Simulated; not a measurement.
**Ir: freezing in a mode**

The task, for Ir: freeze in mode 6 at growing amplitude.

Method: DFT PBE, scalar-relativistic, plane waves, PAW.

**Experimental background.**

Iridium (fcc metal, Fm-3m): electronic spectra and dielectric response

Iridium is a face-centred cubic metal held together largely by a broad, partly filled 5d band that crosses the Fermi level, so its low-energy optical response joins free-carrier and interband parts. Reflectivity of a sputtered polycrystalline film on oxidised silicon at room temperature, analysed by Kramers–Kronig transformation and Drude–Lorentz fitting, gives a bound-charge dielectric constant at zero frequency of 48 ± 10 [3]. This excludes the Drude term and corresponds to the interband part of a calculated response. Because the crystal is cubic, the film gives the same optical information as a single crystal [3]. The interband absorption peaks include those at 1.0, 1.9, 3.1 and 4.2 eV; they are assigned to transitions from occupied to empty 5d bands with the help of a calculated density of states [3].

Valence-band photoemission on iridium powder places the d-band centre at −3.99 eV relative to the Fermi level [4]. The spectrum samples occupied states only, so a centre taken over the whole d band would lie higher.

The empty 5d states appear at the L₃ edge. The fitted white-line maximum of a powder at room temperature is at 11218.1 ± 0.1 eV [1], while the first derivative for a metal foil gives a threshold of 11215.8 eV [2]. The two mark different points of the edge and need not coincide.

For the metallic component of the 4f₇/₂ and 4f₅/₂ core levels, photoemission gives about 61.0 and 64.0 eV in an anodised Ir(Ni) film on glassy carbon [5], and 60.8 and 63.8 eV in a partly oxidised film grown by atomic layer deposition on NiO/Ni/ZrO₂/n-Si [6]. The spin-orbit splitting is 3.0 eV in both.

Sources

[1] "Spin-Orbit Coupling in Iridium-Based 5d Compounds Probed by X-ray Absorption Spectroscopy" (2012, arXiv:1205.6540)
[2] "Iridium Single Atoms to Nanoparticles: Nurturing the Local Synergy with Cobalt‐Oxide Supported Palladium Nanoparticles for Oxygen Reduction Reaction" (2024, doi:10.1002/advs.202404076)
[3] "Dielectric constants of Ir, Ru, Pt, and IrO2: Contributions from bound charges" (2006, arXiv:cond-mat/0607027)
[4] "Sub-10-nm-sized Au@AuxIr1−x metal-core/alloy-shell nanoparticles as highly durable catalysts for acidic water splitting" (2024, doi:10.1093/nsr/nwae056)
[5] "Oxygen Evolution Reaction at IrO2/Ir(Ni) Film Electrodes Prepared by Galvanic Replacement and Anodization: Effect of Precursor Ni Film Thickness" (2019, doi:10.3390/molecules24112095)
[6] "Atomically dispersed iridium catalysts on silicon photoanode for efficient photoelectrochemical water splitting" (2023, doi:10.1038/s41467-023-36335-0)

The runs below aren't set against these values.

## Step 1: The system as given

Symmetry: Fm-3m, No. 225, cubic system. Conventional cell: a = 3.839 Å, b = 3.839 Å, c = 3.839 Å, α = 90.00°, β = 90.00°, γ = 90.00°. Ir (site symmetry m-3m) has 12 Ir at 2.71 Å in its first shell of neighbours.

As a file:

```cif
data_structure
_symmetry_space_group_name_H-M 'Fm-3m'
_symmetry_Int_Tables_number 225
_cell_length_a 3.8394
_cell_length_b 3.8394
_cell_length_c 3.8394
_cell_angle_alpha 90.000
_cell_angle_beta 90.000
_cell_angle_gamma 90.000
_cell_volume 56.60
loop_
_atom_site_label
_atom_site_type_symbol
_atom_site_symmetry_multiplicity
_atom_site_Wyckoff_symbol
_atom_site_fract_x
_atom_site_fract_y
_atom_site_fract_z
_atom_site_occupancy
Ir1 Ir 4 a 0.00000 0.00000 0.00000 1
```

No relaxation comes first: the listed cell is the starting point.

## Step 2: Zero of energy

The cell is repeated 2 times, 2 atoms in all. The reference gives a free energy of -23870.6099 eV, pressure 9.06 GPa, largest force 0.000 eV/Å and gap on the mesh none (metal). It was computed beforehand with the settings of the runs below.

## Step 3: Next: freezing in a mode

Mode 6 of the phonon run on this cell, counted from the lowest, is frozen in: each atom moves by x times its row below, so x is the largest displacement.

```
atom      ux      uy      uz
 Ir1  -0.577  -0.577   0.578
 Ir2   0.577   0.577  -0.578
```

## Step 4: Point x = -0.120 Å

input.yaml

```yaml
crystal:
  lattice:
    - [0.0, -1.9197, -1.9197]
    - [-1.9197, 0.0, -1.9197]
    - [1.9197, 1.9197, -3.8394]
  atoms:
    - { symbol: Ir, position: [0.4909830683, 0.4909830683, 0.5270675225] }
    - { symbol: Ir, position: [0.0090169317, 0.0090169317, -0.0270675225] }
basis:
  ecutwfc: 420
kpoints:
  mp_grid: { grid: [24, 24, 20] }
hamiltonian:
  xc: pbe
scf:
  occupations: { method: gaussian, width: 0.15 }
output:
  forces: true
  stress: true
  eigenvalues: true
```

On the command line:

```console
dft run input.yaml --threads 2 --pin off --max-ram 5120MiB --backend cpu --events-out ev --progress --plain --runs-dir out
```

What it wrote, cut to the lines that bear on the results:

```text
Warning: the atoms were moved onto the symmetric positions of the space group found under crystal.symmetry.tolerance 1.0e-5 (fractional; no operation is sought that the atoms, as they stand in a round, miss by more than twice it, and no atom is moved by as much as it), and the run uses [...]
Warning: crystal.symmetry: narrowed to the stabiliser of the k-point mesh — unitary ops 12 → 4; excluded 8 operations that carry a point of the 24×24×20 mesh (shift [0, 0, 0]) off the mesh (the run samples exactly the mesh kpoints.mp_grid names, as under crystal.symmetry.detect: false, [...]
Warning: RAYON_NUM_THREADS=2 ignored (pool sized by the plan → 2); use --threads N
[...]
Pseudopotentials: kind: paw
Pseudopotential: Ir, paw, valence charge 17, recommended cutoff 420 eV (normal), Ir.paw
Functional definition: PBE
[...]
Crystal: 2 atoms, lattice volume = 28.298 Å³
Basis set: ecut = 420 eV, 555 PW (Γ), exchange–correlation on 40×40×64 points (8 copies of the dense FFT grid, shifted against one another)
Bands: 21, of which v1, the nominal top of the filled ones, is band 17 counted from 1 (16 counted from 0)
Symmetry: 4 space group operations
k-points: 3014 of 11520
[...]
SCF iter   1: F=—  HF=-23870.164135 eV  |F-HF|=—  |Δ(HF+E_count)|=         —  Δρ=6.25e-3  dr2=5.48e-3  ethr=1.77e-3  ⟨swp⟩=4.5  Hψ=239756  notcnv=0
[...]
SCF iter   6: F=-23870.166987 eV  HF=-23870.166987 eV  |F-HF|=1.10e-9  |Δ(HF+E_count)|=   3.96e-8  Δρ=6.66e-6  dr2=5.42e-9  ethr=2.94e-10  ⟨swp⟩=4.2  Hψ=210198  notcnv=0
the search or the solves at the SCF's close seem to have found levels that the self-consistency loop had missed (the run counts 1). By its estimate they hold under 1e-12 electrons; where the run keeps them, the occupations were computed again with them
[...]
SCF converged after 6 iterations
Free energy (F): -23870.166987 eV
[...]
E sigma→0 (E₀):  -23870.156043 eV
Entropy (-TS):   -0.021887 eV (-10.944 meV/atom)
Fermi energy:    25.937432 eV
[...]
--- Forces (eV/Å), atoms counted from 1 ---
  atom   1  Ir    -2.21047989    -2.21047989     2.21059380
  atom   2  Ir     2.21047989     2.21047989    -2.21059380
[...]
--- Stress (GPa, compression-positive) ---
       21.278070       3.843134      -3.842077
        3.843134      21.278070      -3.842077
       -3.842077      -3.842077      21.274840
  P = ⅓ Tr σ = 21.2770 GPa (212.770 kbar)
--- Band table (eV; the first three rows and the last of 3014) ---
  k-point 0: bands = ["-67.0962", "-66.9948", "-24.4792", "-23.7044", "-23.7044", "-23.5369", "-23.5369", "-23.5328", "14.6738", "17.5201", "21.6044", "21.6044", "21.6328", "21.6328", "22.0142", "24.6592", "24.6592", "25.3753", "26.8796", "26.8797", "32.2579"]
[...]
```

Wall time 60 s (2 threads of Intel Xeon at 2.70GHz, shared host); peak memory 1.6 GiB.

## Step 5: Point x = 0.090 Å

input.yaml: that of step 4 with these lines changed.

```diff
@@ -6,4 +6,4 @@
   atoms:
-    - { symbol: Ir, position: [0.4909830683, 0.4909830683, 0.5270675225] }
-    - { symbol: Ir, position: [0.0090169317, 0.0090169317, -0.0270675225] }
+    - { symbol: Ir, position: [0.5067626988, 0.5067626988, 0.4796993581] }
+    - { symbol: Ir, position: [-0.0067626988, -0.0067626988, 0.0203006419] }
 basis:
```

On the command line:

```console
dft run input.yaml --threads 2 --pin off --max-ram 5120MiB --backend cpu --events-out ev --progress --plain --runs-dir out
```

What it wrote, cut to the lines that bear on the results:

```text
[...]
SCF converged after 6 iterations
Free energy (F): -23870.364850 eV
[...]
E sigma→0 (E₀):  -23870.354204 eV
Entropy (-TS):   -0.021292 eV (-10.646 meV/atom)
Fermi energy:    25.885277 eV
[...]
--- Forces (eV/Å), atoms counted from 1 ---
  atom   1  Ir     1.60598608     1.60598608    -1.60612094
  atom   2  Ir    -1.60598608    -1.60598608     1.60612094
[...]
--- Stress (GPa, compression-positive) ---
       15.891372       2.202161      -2.201019
        2.202161      15.891372      -2.201019
       -2.201019      -2.201019      15.885261
  P = ⅓ Tr σ = 15.8893 GPa (158.893 kbar)
--- Band table (eV; the first three rows and the last of 3014) ---
  k-point 0: bands = ["-67.0758", "-66.9904", "-24.4105", "-23.6782", "-23.6782", "-23.5362", "-23.5362", "-23.5327", "14.6839", "17.6062", "21.7024", "21.7024", "21.7666", "21.7667", "21.9803", "24.6416", "24.6416", "25.2304", "26.8143", "26.8144", "32.5984"]
[...]
```

Run time: 38 s. Hardware: 2 threads of Intel Xeon at 2.70GHz, shared host; peak memory 1.6 GiB.

## Step 6: Point x = -0.060 Å

input.yaml: that of step 5 with these lines changed.

```diff
@@ -6,4 +6,4 @@
   atoms:
-    - { symbol: Ir, position: [0.5067626988, 0.5067626988, 0.4796993581] }
-    - { symbol: Ir, position: [-0.0067626988, -0.0067626988, 0.0203006419] }
+    - { symbol: Ir, position: [0.4954915341, 0.4954915341, 0.5135337613] }
+    - { symbol: Ir, position: [0.0045084659, 0.0045084659, -0.0135337613] }
 basis:
```

On the command line:

```console
dft run input.yaml --threads 2 --pin off --max-ram 5120MiB --backend cpu --events-out ev --progress --plain --runs-dir out
```

What it wrote, cut to the lines that bear on the results:

```text
Warning: the atoms were moved onto the symmetric positions of the space group found under crystal.symmetry.tolerance 1.0e-5 (fractional; no operation is sought that the atoms, as they stand in a round, miss by more than twice it, and no atom is moved by as much as it), and the run uses [...]
Warning: crystal.symmetry: narrowed to the stabiliser of the k-point mesh — unitary ops 12 → 4; excluded 8 operations that carry a point of the 24×24×20 mesh (shift [0, 0, 0]) off the mesh (the run samples exactly the mesh kpoints.mp_grid names, as under crystal.symmetry.detect: false, [...]
Warning: RAYON_NUM_THREADS=2 ignored (pool sized by the plan → 2); use --threads N
[...]
[... 3 set-up lines as earlier in the session ...]
[...]
Crystal: 2 atoms, lattice volume = 28.298 Å³
Basis set: ecut = 420 eV, 555 PW (Γ), exchange–correlation on 40×40×64 points (8 copies of the dense FFT grid, shifted against one another)
Bands: 21, of which v1, the nominal top of the filled ones, is band 17 counted from 1 (16 counted from 0)
[... 1 set-up line as earlier in the session ...]
k-points: 3014 of 11520
[...]
SCF iter   1: F=—  HF=-23870.499215 eV  |F-HF|=—  |Δ(HF+E_count)|=         —  Δρ=4.56e-3  dr2=1.87e-3  ethr=1.77e-3  ⟨swp⟩=4.5  Hψ=237391  notcnv=0
[...]
SCF iter   6: F=-23870.502283 eV  HF=-23870.502283 eV  |F-HF|=2.28e-9  |Δ(HF+E_count)|=   6.19e-8  Δρ=4.44e-6  dr2=3.86e-9  ethr=2.94e-10  ⟨swp⟩=2.5  Hψ=220507  notcnv=0
[...]
SCF converged after 6 iterations
Free energy (F): -23870.502283 eV
[...]
E sigma→0 (E₀):  -23870.491976 eV
Entropy (-TS):   -0.020612 eV (-10.306 meV/atom)
Fermi energy:    25.845539 eV
[...]
--- Forces (eV/Å), atoms counted from 1 ---
  atom   1  Ir    -1.04524806    -1.04524806     1.04539322
  atom   2  Ir     1.04524806     1.04524806    -1.04539322
[...]
--- Stress (GPa, compression-positive) ---
       12.082972       0.975589      -0.973225
        0.975589      12.082972      -0.973225
       -0.973225      -0.973225      12.077169
  P = ⅓ Tr σ = 12.0810 GPa (120.810 kbar)
--- Band table (eV; the first three rows and the last of 3014) ---
  k-point 0: bands = ["-67.0614", "-66.9869", "-24.3615", "-23.6600", "-23.6599", "-23.5353", "-23.5352", "-23.5327", "14.6919", "17.6674", "21.7714", "21.7714", "21.8604", "21.8604", "21.9552", "24.6327", "24.6327", "25.1287", "26.7690", "26.7690", "32.8701"]
[...]
```

Run time: 43 s. Hardware: 2 threads of Intel Xeon at 2.70GHz, shared host; peak memory 1.6 GiB.

## Step 7: Point x = 0.030 Å

input.yaml: that of step 6 with these lines changed.

```diff
@@ -6,4 +6,4 @@
   atoms:
-    - { symbol: Ir, position: [0.4954915341, 0.4954915341, 0.5135337613] }
-    - { symbol: Ir, position: [0.0045084659, 0.0045084659, -0.0135337613] }
+    - { symbol: Ir, position: [0.5022542329, 0.5022542329, 0.4932331194] }
+    - { symbol: Ir, position: [-0.0022542329, -0.0022542329, 0.0067668806] }
 basis:
```

On the command line:

```console
dft run input.yaml --threads 2 --pin off --max-ram 5120MiB --backend cpu --events-out ev --progress --plain --runs-dir out
```

What it wrote, cut to the lines that bear on the results:

```text
[...]
SCF converged after 6 iterations
Free energy (F): -23870.583184 eV
[...]
E sigma→0 (E₀):  -23870.572993 eV
Entropy (-TS):   -0.020381 eV (-10.190 meV/atom)
Fermi energy:    25.822477 eV
[...]
--- Forces (eV/Å), atoms counted from 1 ---
  atom   1  Ir     0.51543229     0.51543229    -0.51554565
  atom   2  Ir    -0.51543229    -0.51543229     0.51554565
[...]
--- Stress (GPa, compression-positive) ---
        9.815605       0.254001      -0.247811
        0.254001       9.815605      -0.247811
       -0.247811      -0.247811       9.812180
  P = ⅓ Tr σ = 9.8145 GPa (98.145 kbar)
--- Band table (eV; the first three rows and the last of 3014) ---
  k-point 0: bands = ["-67.0529", "-66.9847", "-24.3316", "-23.6495", "-23.6494", "-23.5348", "-23.5348", "-23.5322", "14.6970", "17.7040", "21.8122", "21.8122", "21.9155", "21.9156", "21.9400", "24.6289", "24.6290", "25.0687", "26.7424", "26.7424", "33.0477"]
[...]
```

It took 48 s on 2 threads of Intel Xeon at 2.70GHz, shared host; peak memory 1.6 GiB.

## Step 8: At x = 0.105 Å

input.yaml: that of step 7 with these lines changed.

```diff
@@ -6,4 +6,4 @@
   atoms:
-    - { symbol: Ir, position: [0.5022542329, 0.5022542329, 0.4932331194] }
-    - { symbol: Ir, position: [-0.0022542329, -0.0022542329, 0.0067668806] }
+    - { symbol: Ir, position: [0.5078898153, 0.5078898153, 0.4763159178] }
+    - { symbol: Ir, position: [-0.0078898153, -0.0078898153, 0.0236840822] }
 basis:
```

On the command line:

```console
dft run input.yaml --threads 2 --pin off --max-ram 5120MiB --backend cpu --events-out ev --progress --plain --runs-dir out
```

What it wrote, cut to the lines that bear on the results:

```text
Warning: the atoms were moved onto the symmetric positions of the space group found under crystal.symmetry.tolerance 1.0e-5 (fractional; no operation is sought that the atoms, as they stand in a round, miss by more than twice it, and no atom is moved by as much as it), and the run uses [...]
Warning: crystal.symmetry: narrowed to the stabiliser of the k-point mesh — unitary ops 12 → 4; excluded 8 operations that carry a point of the 24×24×20 mesh (shift [0, 0, 0]) off the mesh (the run samples exactly the mesh kpoints.mp_grid names, as under crystal.symmetry.detect: false, [...]
Warning: RAYON_NUM_THREADS=2 ignored (pool sized by the plan → 2); use --threads N
[...]
[... 3 set-up lines as earlier in the session ...]
[...]
Crystal: 2 atoms, lattice volume = 28.298 Å³
Basis set: ecut = 420 eV, 555 PW (Γ), exchange–correlation on 40×40×64 points (8 copies of the dense FFT grid, shifted against one another)
Bands: 21, of which v1, the nominal top of the filled ones, is band 17 counted from 1 (16 counted from 0)
[... 1 set-up line as earlier in the session ...]
k-points: 3014 of 11520
[...]
SCF iter   1: F=—  HF=-23870.270852 eV  |F-HF|=—  |Δ(HF+E_count)|=         —  Δρ=5.72e-3  dr2=4.39e-3  ethr=1.77e-3  ⟨swp⟩=4.5  Hψ=239033  notcnv=0
[...]
SCF iter   6: F=-23870.273763 eV  HF=-23870.273763 eV  |F-HF|=1.32e-9  |Δ(HF+E_count)|=   4.36e-8  Δρ=8.12e-6  dr2=8.35e-9  ethr=2.94e-10  ⟨swp⟩=4.2  Hψ=208871  notcnv=0
[...]
SCF converged after 6 iterations
Free energy (F): -23870.273763 eV
[...]
E sigma→0 (E₀):  -23870.262887 eV
Entropy (-TS):   -0.021753 eV (-10.876 meV/atom)
Fermi energy:    25.910319 eV
[...]
--- Forces (eV/Å), atoms counted from 1 ---
  atom   1  Ir     1.90181425     1.90181425    -1.90192706
  atom   2  Ir    -1.90181425    -1.90181425     1.90192706
[...]
--- Stress (GPa, compression-positive) ---
       18.385531       2.981519      -2.980158
        2.981519      18.385531      -2.980158
       -2.980158      -2.980158      18.380676
  P = ⅓ Tr σ = 18.3839 GPa (183.839 kbar)
--- Band table (eV; the first three rows and the last of 3014) ---
  k-point 0: bands = ["-67.0852", "-66.9926", "-24.4424", "-23.6904", "-23.6903", "-23.5367", "-23.5367", "-23.5327", "14.6791", "17.5662", "21.6570", "21.6570", "21.7048", "21.7048", "21.9963", "24.6491", "24.6491", "25.2973", "26.8444", "26.8444", "32.4352"]
[...]
```

It took 38 s on 2 threads of Intel Xeon at 2.70GHz, shared host; peak memory 1.6 GiB.

## Step 9: x = 0.075 Å

input.yaml: that of step 8 with these lines changed.

```diff
@@ -6,4 +6,4 @@
   atoms:
-    - { symbol: Ir, position: [0.5078898153, 0.5078898153, 0.4763159178] }
-    - { symbol: Ir, position: [-0.0078898153, -0.0078898153, 0.0236840822] }
+    - { symbol: Ir, position: [0.5056355823, 0.5056355823, 0.4830827984] }
+    - { symbol: Ir, position: [-0.0056355823, -0.0056355823, 0.0169172016] }
 basis:
```

On the command line:

```console
dft run input.yaml --threads 2 --pin off --max-ram 5120MiB --backend cpu --events-out ev --progress --plain --runs-dir out
```

What it wrote, cut to the lines that bear on the results:

```text
[...]
SCF converged after 6 iterations
Free energy (F): -23870.440847 eV
[...]
E sigma→0 (E₀):  -23870.430407 eV
Entropy (-TS):   -0.020880 eV (-10.440 meV/atom)
Fermi energy:    25.863416 eV
[...]
--- Forces (eV/Å), atoms counted from 1 ---
  atom   1  Ir     1.32084476     1.32084476    -1.32100509
  atom   2  Ir    -1.32084476    -1.32084476     1.32100509
[...]
--- Stress (GPa, compression-positive) ---
       13.792237       1.527397      -1.526306
        1.527397      13.792237      -1.526306
       -1.526306      -1.526306      13.785568
  P = ⅓ Tr σ = 13.7900 GPa (137.900 kbar)
--- Band table (eV; the first three rows and the last of 3014) ---
  k-point 0: bands = ["-67.0678", "-66.9885", "-24.3836", "-23.6681", "-23.6681", "-23.5357", "-23.5357", "-23.5327", "14.6883", "17.6399", "21.7405", "21.7405", "21.8184", "21.8184", "21.9666", "24.6363", "24.6364", "25.1743", "26.7892", "26.7893", "32.7444"]
[...]
```

Run time: 50 s. Hardware: 2 threads of Intel Xeon at 2.70GHz, shared host; peak memory 1.5 GiB.

## Step 10: Point x = 0.045 Å

input.yaml: that of step 9 with these lines changed.

```diff
@@ -6,4 +6,4 @@
   atoms:
-    - { symbol: Ir, position: [0.5056355823, 0.5056355823, 0.4830827984] }
-    - { symbol: Ir, position: [-0.0056355823, -0.0056355823, 0.0169172016] }
+    - { symbol: Ir, position: [0.5033813494, 0.5033813494, 0.4898496791] }
+    - { symbol: Ir, position: [-0.0033813494, -0.0033813494, 0.0101503209] }
 basis:
```

On the command line:

```console
dft run input.yaml --threads 2 --pin off --max-ram 5120MiB --backend cpu --events-out ev --progress --plain --runs-dir out
```

What it wrote, cut to the lines that bear on the results:

```text
[...]
SCF converged after 6 iterations
Free energy (F): -23870.549611 eV
[...]
E sigma→0 (E₀):  -23870.539379 eV
Entropy (-TS):   -0.020465 eV (-10.232 meV/atom)
Fermi energy:    25.831969 eV
[...]
--- Forces (eV/Å), atoms counted from 1 ---
  atom   1  Ir     0.77744680     0.77744680    -0.77757140
  atom   2  Ir    -0.77744680    -0.77744680     0.77757140
[...]
--- Stress (GPa, compression-positive) ---
       10.758770       0.551922      -0.547462
        0.551922      10.758770      -0.547462
       -0.547462      -0.547462      10.754352
  P = ⅓ Tr σ = 10.7573 GPa (107.573 kbar)
--- Band table (eV; the first three rows and the last of 3014) ---
  k-point 0: bands = ["-67.0564", "-66.9856", "-24.3441", "-23.6537", "-23.6537", "-23.5349", "-23.5349", "-23.5325", "14.6949", "17.6888", "21.7953", "21.7953", "21.8927", "21.8927", "21.9464", "24.6304", "24.6304", "25.0936", "26.7534", "26.7534", "32.9722"]
[...]
```

Wall time 51 s (2 threads of Intel Xeon at 2.70GHz, shared host); peak memory 1.6 GiB.

[end of part 1 of 2]
